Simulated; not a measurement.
# AlAg (P-6m2): supercell folding check from a Python script

Aim: a supercell folding check, for AlAg (P-6m2), run from a script.

All numbers are computed with the Python package of the program. Level of theory: DFT r2SCAN, plane waves, PAW.

### Step 1. The structure

Symmetry: P-6m2, No. 187, hexagonal system. Conventional cell: a = 2.926 Å, b = 2.926 Å, c = 4.428 Å, α = 90.00°, β = 90.00°, γ = 120.00°. Around Al (site symmetry -6m2) lie 6 Ag at 2.78 Å and 6 Al at 2.93 Å. Ag (site symmetry -6m2) is surrounded by 6 Al at 2.78 Å and 6 Ag at 2.93 Å.

The script holds or builds the structure itself.

### Step 2. Script

Input file fold_alag.py:

```python
# -*- coding: utf-8 -*-
"""Band folding check for AlAg."""

import dft as az
import numpy as np
import pandas as pd

SETTINGS = {
    "scf_tol": 1e-09,
    "sigma": 0.3,
}

vectors = np.array([
    [2.926387, 0.0, 0.0],
    [-1.463193, 2.534325, 0.0],
    [0.0, 0.0, 4.427604],
])
alag = (
    az.Lattice.of(vectors)
    .atom("Al", (0.0, 0.0, 0.5))
    .atom("Ag", (2 / 3, 1 / 3, 0.0))
)

# the mesh shrinks as the cell grows, so that all cells sample the same points
mesh = (8, 8, 4)
rows = []
for repeats in [(1, 1, 1), (1, 1, 2)]:
    calc = (
        alag.supercell(*repeats).calculation()
        .eigensolver("davidson")
        .functional(az.Functional.R2SCAN)
        .mixing("anderson")
        .scf(tolerance=SETTINGS["scf_tol"])
        .pseudopotentials("paw")
        .occupations(az.OccupationsMethod.FERMI_DIRAC, width=SETTINGS["sigma"])
        .kpoints(*(k // n for k, n in zip(mesh, repeats)))
    )
    report = calc.run(threads=1, pin="off").report
    n = len(report["lattice"]["sites"])
    rows.append((repeats, n, report["free_energy_ev"] / n, report["fermi_energy_ev"], report["n_kpoints"], report["n_symmetry_ops"]))
print(pd.DataFrame(rows, columns=["repeats", "atoms", "F/atom eV", "Fermi level eV", "k-points", "symmetry operations"]).round(4).to_string(index=False))
```

### Step 3. The calls as engine input

The engine receives this input (first run):

```yaml
crystal:
  lattice:
    - [2.926387, 0.0, 0.0]
    - [-1.463193, 2.534325, 0.0]
    - [0.0, 0.0, 4.427604]
  atoms:
    - { symbol: Al, position: [0.0, 0.0, 0.5] }
    - { symbol: Ag, position: [0.6666666666666666, 0.3333333333333333, 0.0] }
kpoints:
  mp_grid:
    grid: [8, 8, 4]
hamiltonian:
  xc: r2scan
  pseudopotentials:
    kind: paw
scf:
  convergence:
    dr2_threshold: 1.0e-09
  mixing:
    algorithm: anderson
  occupations:
    method: fermi_dirac
    width: 0.3
  eigensolver:
    kind: davidson
```

### Step 4. Launch

The run is started by

```bash
python fold_alag.py
```

Log:

```text
DeckWarning: basis.ecutwfc = 500 eV, auto-derived from the records' recommended cutoffs: set by Al (their level for a meta-GGA)
  repeats  atoms  F/atom eV  Fermi level eV  k-points  symmetry operations
(1, 1, 1)      2 -4072.2349         13.7567        30                   12
(1, 1, 2)      4 -4072.2349         13.7567        20                   24
```

(Warnings from the package without file and line.)

It took 13 s on 1 thread of Arm Neoverse V2, shared host; peak memory 0.52 GiB.

### Step 5. What changed from run to run

The engine's inputs for the other runs:

Run 2, against run 1:

```diff
@@ -8,0 +9 @@
+  supercell: [1, 1, 2]
@@ -11 +12 @@
-    grid: [8, 8, 4]
+    grid: [8, 8, 2]
```

### Step 6. What the script built

Run 2 starts from these 4 atoms:

```xyz
4
Lattice="2.926 0.000 0.000 -1.463 2.534 0.000 0.000 0.000 8.855" Properties=species:S:1:pos:R:3 pbc="T T T"
Al    0.000    0.000    2.214
Ag    1.463    0.845    0.000
Al    0.000    0.000    6.641
Ag    1.463    0.845    4.428
```

Lines on the test bed's own set-up are left out of the output.

A comment line of the script is reworded here; the code is as run.

### Step 7. Run by run

The 2 runs, in the order started:

| run | system | k mesh | energy from run 1 (meV/atom) | SCF cycles | CPU time (s) |
| --- | --- | --- | --- | --- | --- |
| 1 | AlAg (2 atoms) | [8, 8, 4] | 0.00 | 9 | 3.5 |
| 2 | AlAg (4 atoms) | [8, 8, 2] | 0.00 | 11 | 8.7 |

Energies are free energies F = E - TS of the smeared occupations. 

### Step 8. What came out

| quantity | value |
| --- | --- |
| runs compared | 2 |
| largest difference per atom | 0.000 meV |

Cells and meshes that sample the same points give the same energy per atom. Caveats:
- For a metal this k-point mesh is coarse: on a finer one energies can move by several to tens of meV an atom and pressures by half a GPa or more, differences at one mesh by less.
- The smearing is wide enough that free energy and stress hold a thermal part of the electrons.
- This cell is a computed structure, which may not be the phase found in nature.
- The count of operations in a supercell holds its pure translations too, and an uneven repeat can lower the point group.
